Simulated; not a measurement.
**Excited configurations of Pb**

Aim: excitation energies and quantum defects of the outer electron of Pb, by total-energy differences.

Program: a radial shooting solver on a logarithmic mesh, Libxc functionals. Level of theory: Dirac Kohn-Sham, PBE, spin-unpolarised, spherical densities, finite nucleus; open shells fill j = l - 1/2 first. These are calculated values, not measurements, unless marked.

**The experiment to reproduce.**

NIST reports: ionisation energy of Pb 7.41668 eV.

How close the calculation comes is told below.

## 1. The system

- element: lead (Z = 82)
- charge: 0
- electrons: 82
- configuration: [Hg] 6p2
- nuclear rms radius: 5.5012 fm

In the logs a row gives level, spin channel, occupation and eigenvalue; Etot, Ekin, Encl (electron-nucleus), Eh (Hartree) and Exc are energies, all in hartree; err is the last residual, it the number of iterations.

## 2. Ground configuration: [Hg] 6p2

Input:

```text
Z 82
configuration [Hg] 6p2
relativity Dirac
functional pbe,pbe
spin unpolarised
j_filling energy
nucleus finite rms 5.5012 fm
c 137.035999084
```

Started as:

```console
$ python run_ks.py task.json out
```

This one command runs every case of the session in turn.

What it wrote:

```text
1s1/2   1   2.0000       -3230.86019955
2s1/2   1   2.0000        -577.38325936
2p1/2   1   2.0000        -554.72592913
2p3/2   1   4.0000        -474.27210791
3s1/2   1   2.0000        -138.55520320
3p1/2   1   2.0000        -128.27190184
3p3/2   1   4.0000        -110.32175575
3d3/2   1   4.0000         -93.32558987
3d5/2   1   6.0000         -89.50522262
4s1/2   1   2.0000         -31.33385245
4p1/2   1   2.0000         -26.87193330
4p3/2   1   4.0000         -22.47829080
4d3/2   1   4.0000         -15.18769660
4d5/2   1   6.0000         -14.36754173
4f5/2   1   6.0000          -4.93104393
4f7/2   1   8.0000          -4.74615820
5s1/2   1   2.0000          -5.23735319
5p1/2   1   2.0000          -3.71395137
5p3/2   1   4.0000          -2.89319032
5d3/2   1   4.0000          -0.79496977
5d5/2   1   6.0000          -0.70035958
6s1/2   1   2.0000          -0.41246720
6p1/2   1   2.0000          -0.14674867
6p3/2   1   0.0000          -0.09641574
Etot -20922.709146325353
Ekin 24328.93629740084
Encl -52937.56992827514
Eh 8076.1036420963555
Exc -390.1791575474124
err 1.1134429569645716e-08
it 14
```

Wall time 0.16 s (1 thread of Arm Neoverse V2, shared host); peak memory 0.24 GiB.

6p1/2 is the highest filled level (-3.993 eV).

From the orbitals of this run (lengths in bohr):

```csv
level,occupation,energy (eV),<r>,outermost maximum (interpolated),90 % within,nodes
4f7/2,8,-129.15,0.4571,0.352,0.726,0
5p1/2,2,-101.06,0.9130,0.828,1.32,3
5p3/2,4,-78.728,1.005,0.905,1.45,3
5d3/2,4,-21.632,1.281,1.05,1.94,2
5d5/2,6,-19.058,1.331,1.09,2.03,2
6s1/2,2,-11.224,2.336,1.98,3.45,5
6p1/2,2,-3.993,3.093,2.43,4.77,4
6p3/2,0,-2.624,3.654,2.81,5.70,4
```

The radial density on a logarithmic grid:

```csv
r (bohr),4πr²ρ (e/bohr)
0.000717,7.798
0.00115,15.54
0.00184,29.60
0.00296,52.56
0.00474,83.65
0.00760,112.4
0.0123,119.4
0.0197,107.0
0.0315,124.5
0.0506,153.9
0.0811,123.5
0.130,144.2
0.208,95.17
0.337,96.69
0.540,51.24
0.866,24.88
1.39,11.23
2.23,3.283
3.57,0.7947
5.72,0.08813
```

## 3. The ion: [Hg] 6p1

Input: that of step 2 with these lines changed.

```diff
@@ -1,3 +1,3 @@
 Z 82
-configuration [Hg] 6p2
+configuration [Hg] 6p1
 relativity Dirac
```

What it wrote:

```text
1s1/2   1   2.0000       -3231.16648510
2s1/2   1   2.0000        -577.68789874
2p1/2   1   2.0000        -555.03079275
2p3/2   1   4.0000        -474.57679100
3s1/2   1   2.0000        -138.85957713
3p1/2   1   2.0000        -128.57630004
3p3/2   1   4.0000        -110.62613025
3d3/2   1   4.0000         -93.62989871
3d5/2   1   6.0000         -89.80952758
4s1/2   1   2.0000         -31.63815800
4p1/2   1   2.0000         -27.17623727
4p3/2   1   4.0000         -22.78257821
4d3/2   1   4.0000         -15.49194799
4d5/2   1   6.0000         -14.67178476
4f5/2   1   6.0000          -5.23525736
4f7/2   1   8.0000          -5.05036848
5s1/2   1   2.0000          -5.54150029
5p1/2   1   2.0000          -4.01823499
5p3/2   1   4.0000          -3.19764369
5d3/2   1   4.0000          -1.09801223
5d5/2   1   6.0000          -1.00289253
6s1/2   1   2.0000          -0.69197108
6p1/2   1   1.0000          -0.40195987
6p3/2   1   0.0000          -0.33520115
Etot -20922.438434270378
Ekin 24328.61411071436
Encl -52912.46214503006
Eh 8051.37043960435
Exc -389.9608395590245
err 2.963093758029403e-09
it 15
```

Wall time 0.16 s (1 thread of Arm Neoverse V2, shared host); peak memory 0.24 GiB.

Energy against step 2 (ground configuration: [Hg] 6p2): +7.366 eV. 6p1/2 is the highest filled level (-10.938 eV).

## 4. Outer electron in 5f: [Hg] 6p1 5f1

Input: that of step 3 with these lines changed.

```diff
@@ -1,3 +1,3 @@
 Z 82
-configuration [Hg] 6p1
+configuration [Hg] 6p1 5f1
 relativity Dirac
```

What it wrote:

```text
1s1/2   1   2.0000       -3231.10253794
2s1/2   1   2.0000        -577.62394440
2p1/2   1   2.0000        -554.96683934
2p3/2   1   4.0000        -474.51283680
3s1/2   1   2.0000        -138.79562082
3p1/2   1   2.0000        -128.51234389
3p3/2   1   4.0000        -110.56217391
3d3/2   1   4.0000         -93.56594228
3d5/2   1   6.0000         -89.74557110
4s1/2   1   2.0000         -31.57420061
4p1/2   1   2.0000         -27.11227985
4p3/2   1   4.0000         -22.71862057
4d3/2   1   4.0000         -15.42799016
4d5/2   1   6.0000         -14.60782683
4f5/2   1   6.0000          -5.17129910
4f7/2   1   8.0000          -4.98641017
5s1/2   1   2.0000          -5.47753824
5p1/2   1   2.0000          -3.95427246
5p3/2   1   4.0000          -3.13368015
5d3/2   1   4.0000          -1.03403984
5d5/2   1   6.0000          -0.93891824
6s1/2   1   2.0000          -0.62796363
6p1/2   1   1.0000          -0.33806827
6p3/2   1   0.0000          -0.27149958
5f5/2   1   1.0000          -0.01588885
5f7/2   1   0.0000          -0.01588862
Etot -20922.472062023964
Ekin 24328.645302686713
Encl -52917.70549738755
Eh 8056.577584782421
Exc -389.9894521055495
err 1.0004125050736903e-08
it 17
```

Wall time 0.19 s (1 thread of Arm Neoverse V2, shared host); peak memory 0.24 GiB.

E − E(step 2, ground configuration: [Hg] 6p2) = +6.451 eV. 5f5/2 is the highest filled level (-0.432 eV).

## 5. Outer electron in 6d: [Hg] 6p1 6d1

Input: that of step 4 with these lines changed.

```diff
@@ -1,3 +1,3 @@
 Z 82
-configuration [Hg] 6p1 5f1
+configuration [Hg] 6p1 6d1
 relativity Dirac
```

What it wrote:

```text
1s1/2   1   2.0000       -3231.04028090
2s1/2   1   2.0000        -577.56156037
2p1/2   1   2.0000        -554.90446642
2p3/2   1   4.0000        -474.45045300
3s1/2   1   2.0000        -138.73325200
3p1/2   1   2.0000        -128.44997469
3p3/2   1   4.0000        -110.49980583
3d3/2   1   4.0000         -93.50356396
3d5/2   1   6.0000         -89.68319379
4s1/2   1   2.0000         -31.51184891
4p1/2   1   2.0000         -27.04992779
4p3/2   1   4.0000         -22.65626916
4d3/2   1   4.0000         -15.36563614
4d5/2   1   6.0000         -14.54547296
4f5/2   1   6.0000          -5.10894692
4f7/2   1   8.0000          -4.92405830
5s1/2   1   2.0000          -5.41522793
5p1/2   1   2.0000          -3.89197424
5p3/2   1   4.0000          -3.07139705
5d3/2   1   4.0000          -0.97174586
5d5/2   1   6.0000          -0.87662799
6s1/2   1   2.0000          -0.56639463
6p1/2   1   1.0000          -0.27856414
6p3/2   1   0.0000          -0.21389394
6d3/2   1   1.0000          -0.02574530
6d5/2   1   0.0000          -0.02510645
Etot -20922.50178733891
Ekin 24328.665473505585
Encl -52922.800776221906
Eh 8061.650094589745
Exc -390.01657921233834
err 1.497084202808247e-08
it 16
```

Wall time 0.19 s (1 thread of Arm Neoverse V2, shared host); peak memory 0.24 GiB.

Energy against step 2 (ground configuration: [Hg] 6p2): +5.643 eV. 6d3/2 is the highest filled level (-0.701 eV).

## 6. Outer electron in 6f: [Hg] 6p1 6f1

Input: that of step 5 with these lines changed.

```diff
@@ -1,3 +1,3 @@
 Z 82
-configuration [Hg] 6p1 6d1
+configuration [Hg] 6p1 6f1
 relativity Dirac
```

What it wrote:

```text
1s1/2   1   2.0000       -3231.12285115
2s1/2   1   2.0000        -577.64425521
2p1/2   1   2.0000        -554.98715047
2p3/2   1   4.0000        -474.53314766
3s1/2   1   2.0000        -138.81593069
3p1/2   1   2.0000        -128.53265382
3p3/2   1   4.0000        -110.58248376
3d3/2   1   4.0000         -93.58625215
3d5/2   1   6.0000         -89.76588095
4s1/2   1   2.0000         -31.59450995
4p1/2   1   2.0000         -27.13258918
4p3/2   1   4.0000         -22.73892980
4d3/2   1   4.0000         -15.44829932
4d5/2   1   6.0000         -14.62813595
4f5/2   1   6.0000          -5.19160806
4f7/2   1   8.0000          -5.00671910
5s1/2   1   2.0000          -5.49784518
5p1/2   1   2.0000          -3.97457905
5p3/2   1   4.0000          -3.15398609
5d3/2   1   4.0000          -1.05434273
5d5/2   1   6.0000          -0.95922065
6s1/2   1   2.0000          -0.64826737
6p1/2   1   1.0000          -0.35841318
6p3/2   1   0.0000          -0.29188165
6f5/2   1   1.0000          -0.01346402
6f7/2   1   0.0000          -0.01346361
Etot -20922.46176277444
Ekin 24328.63590192092
Encl -52916.03966681498
Eh 8054.9217630230305
Exc -389.979760903415
err 1.24987138200354e-08
it 22
```

Wall time 0.23 s (1 thread of Arm Neoverse V2, shared host); peak memory 0.24 GiB.

Energy against step 2 (ground configuration: [Hg] 6p2): +6.732 eV. Highest occupied level: 6f5/2 at -0.366 eV.

## 7. Outer electron in 7s: [Hg] 6p1 7s1

Input: that of step 6 with these lines changed.

```diff
@@ -1,3 +1,3 @@
 Z 82
-configuration [Hg] 6p1 6f1
+configuration [Hg] 6p1 7s1
 relativity Dirac
```

What it wrote:

```text
1s1/2   1   2.0000       -3231.00994191
2s1/2   1   2.0000        -577.53152816
2p1/2   1   2.0000        -554.87441007
2p3/2   1   4.0000        -474.42042284
3s1/2   1   2.0000        -138.70322621
3p1/2   1   2.0000        -128.41994732
3p3/2   1   4.0000        -110.46978060
3d3/2   1   4.0000         -93.47355284
3d5/2   1   6.0000         -89.65318203
4s1/2   1   2.0000         -31.48183273
4p1/2   1   2.0000         -27.01991334
4p3/2   1   4.0000         -22.62626319
4d3/2   1   4.0000         -15.33563889
4d5/2   1   6.0000         -14.51547898
4f5/2   1   6.0000          -5.07895952
4f7/2   1   8.0000          -4.89407240
5s1/2   1   2.0000          -5.38532662
5p1/2   1   2.0000          -3.86208760
5p3/2   1   4.0000          -3.04154513
5d3/2   1   4.0000          -0.94221157
5d5/2   1   6.0000          -0.84715613
6s1/2   1   2.0000          -0.53835388
6p1/2   1   1.0000          -0.25196996
6p3/2   1   0.0000          -0.18888019
7s1/2   1   1.0000          -0.06397005
Etot -20922.550990884516
Ekin 24328.73650727824
Encl -52925.334876003966
Eh 8064.0854315233955
Exc -390.03805368218514
err 7.340377441804825e-09
it 15
```

It took 0.17 s on 1 thread of Arm Neoverse V2, shared host; peak memory 0.24 GiB.

E − E(step 2, ground configuration: [Hg] 6p2) = +4.304 eV. 7s1/2 is the highest filled level (-1.741 eV).

## 8. Outer electron in 7p: [Hg] 6p1 7p1

Input: that of step 7 with these lines changed.

```diff
@@ -1,3 +1,3 @@
 Z 82
-configuration [Hg] 6p1 7s1
+configuration [Hg] 6p1 7p1
 relativity Dirac
```

What it wrote:

```text
1s1/2   1   2.0000       -3231.04350222
2s1/2   1   2.0000        -577.56507886
2p1/2   1   2.0000        -554.90795035
2p3/2   1   4.0000        -474.45396693
3s1/2   1   2.0000        -138.73680082
3p1/2   1   2.0000        -128.45352019
3p3/2   1   4.0000        -110.50335464
3d3/2   1   4.0000         -93.50712575
3d5/2   1   6.0000         -89.68675571
4s1/2   1   2.0000         -31.51540625
4p1/2   1   2.0000         -27.05348581
4p3/2   1   4.0000         -22.65983140
4d3/2   1   4.0000         -15.36920522
4d5/2   1   6.0000         -14.54904385
4f5/2   1   6.0000          -5.11252265
4f7/2   1   8.0000          -4.92763477
5s1/2   1   2.0000          -5.41883332
5p1/2   1   2.0000          -3.89557296
5p3/2   1   4.0000          -3.07499424
5d3/2   1   4.0000          -0.97552977
5d5/2   1   6.0000          -0.88045220
6s1/2   1   2.0000          -0.57098334
6p1/2   1   1.0000          -0.28266032
6p3/2   1   0.0000          -0.21753710
7p1/2   1   1.0000          -0.04287349
7p3/2   1   0.0000          -0.03775338
Etot -20922.516677657135
Ekin 24328.695473384218
Encl -52922.54866727895
Eh 8061.356659117851
Exc -390.02014288025214
err 2.906167703927763e-09
it 16
```

Run time: 0.18 s. Hardware: 1 thread of Arm Neoverse V2, shared host; peak memory 0.24 GiB.

Energy against step 2 (ground configuration: [Hg] 6p2): +5.237 eV. The top filled level is 7p1/2, -1.167 eV.

## 9. Outer electron in 7d: [Hg] 6p1 7d1

Input: that of step 8 with these lines changed.

```diff
@@ -1,3 +1,3 @@
 Z 82
-configuration [Hg] 6p1 7p1
+configuration [Hg] 6p1 7d1
 relativity Dirac
```

What it wrote:

```text
1s1/2   1   2.0000       -3231.09356377
2s1/2   1   2.0000        -577.61490603
2p1/2   1   2.0000        -554.95780577
2p3/2   1   4.0000        -474.50379820
3s1/2   1   2.0000        -138.78659809
3p1/2   1   2.0000        -128.50332047
3p3/2   1   4.0000        -110.55315180
3d3/2   1   4.0000         -93.55691357
3d5/2   1   6.0000         -89.73654321
4s1/2   1   2.0000         -31.56519287
4p1/2   1   2.0000         -27.10327194
4p3/2   1   4.0000         -22.70961384
4d3/2   1   4.0000         -15.41898226
4d5/2   1   6.0000         -14.59881933
4f5/2   1   6.0000          -5.16229365
4f7/2   1   8.0000          -4.97740509
5s1/2   1   2.0000          -5.46857187
5p1/2   1   2.0000          -3.94531541
5p3/2   1   4.0000          -3.12473598
5d3/2   1   4.0000          -1.02511577
5d5/2   1   6.0000          -0.93000235
6s1/2   1   2.0000          -0.61960682
6p1/2   1   1.0000          -0.33075422
6p3/2   1   0.0000          -0.26497150
7d3/2   1   1.0000          -0.02203926
7d5/2   1   0.0000          -0.02157786
Etot -20922.47865699482
Ekin 24328.647980050373
Encl -52918.4358656064
Eh 8057.305376014607
Exc -389.996147453399
err 8.696118851118387e-09
it 21
```

Run time: 0.22 s. Hardware: 1 thread of Arm Neoverse V2, shared host; peak memory 0.24 GiB.

E − E(step 2, ground configuration: [Hg] 6p2) = +6.272 eV. Highest occupied level: 7d3/2 at -0.600 eV.

## 10. Outer electron in 7f: [Hg] 6p1 7f1

Input: that of step 9 with these lines changed.

```diff
@@ -1,3 +1,3 @@
 Z 82
-configuration [Hg] 6p1 7d1
+configuration [Hg] 6p1 7f1
 relativity Dirac
```

What it wrote:

```text
1s1/2   1   2.0000       -3231.13510937
2s1/2   1   2.0000        -577.65651394
2p1/2   1   2.0000        -554.99940914
2p3/2   1   4.0000        -474.54540638
3s1/2   1   2.0000        -138.82818947
3p1/2   1   2.0000        -128.54491259
3p3/2   1   4.0000        -110.59474253
3d3/2   1   4.0000         -93.59851095
3d5/2   1   6.0000         -89.77813975
4s1/2   1   2.0000         -31.60676876
4p1/2   1   2.0000         -27.14484800
4p3/2   1   4.0000         -22.75118862
4d3/2   1   4.0000         -15.46055815
4d5/2   1   6.0000         -14.64039479
4f5/2   1   6.0000          -5.20386690
4f7/2   1   8.0000          -5.01897795
5s1/2   1   2.0000          -5.51010411
5p1/2   1   2.0000          -3.98683797
5p3/2   1   4.0000          -3.16624502
5d3/2   1   4.0000          -1.06660237
5d5/2   1   6.0000          -0.97148047
6s1/2   1   2.0000          -0.66053196
6p1/2   1   1.0000          -0.37066949
6p3/2   1   0.0000          -0.30412112
7f5/2   1   1.0000          -0.01055953
7f7/2   1   0.0000          -0.01055909
Etot -20922.455336005045
Ekin 24328.629922690212
Encl -52915.034512221864
Eh 8053.923655661185
Exc -389.97440213457935
err 1.0737099017927823e-08
it 28
```

Run time: 0.27 s. Hardware: 1 thread of Arm Neoverse V2, shared host; peak memory 0.24 GiB.

E − E(step 2, ground configuration: [Hg] 6p2) = +6.907 eV. Highest occupied level: 7f5/2 at -0.287 eV.

## 11. Summary of results

| outer orbital | excitation (eV) | binding (eV) | n* | quantum defect | <r> (bohr) |
| --- | --- | --- | --- | --- | --- |
| 5f | 6.451 | 0.915 | 3.856 | 1.144 | 17.20 |
| 6d | 5.643 | 1.724 | 2.809 | 3.191 | 9.203 |
| 6f | 6.732 | 0.635 | 4.630 | 1.370 | 29.05 |
| 7s | 4.304 | 3.063 | 2.108 | 4.892 | 7.078 |
| 7p | 5.237 | 2.129 | 2.528 | 4.472 | 9.249 |
| 7d | 6.272 | 1.095 | 3.526 | 3.474 | 17.38 |
| 7f | 6.907 | 0.460 | 5.439 | 1.561 | 43.51 |

What this shows: Binding is E(ion) − E, and n* = 1/√(2·binding) in atomic units. The Δ-SCF energy to the ion that was run is 7.366 eV (NIST's first ionisation energy, to the ion's ground state: 7.417 eV, measured). Mean quantum defects: f 1.36, d 3.33, s 4.89, p 4.47. They fall with l, since high-l orbitals stay out of the core. Self-interaction in the functional shifts them, so they are the method's values and not measured ones. Spin polarisation and multiplet splitting are left out, so open shells lie too high by an amount that depends on their filling.
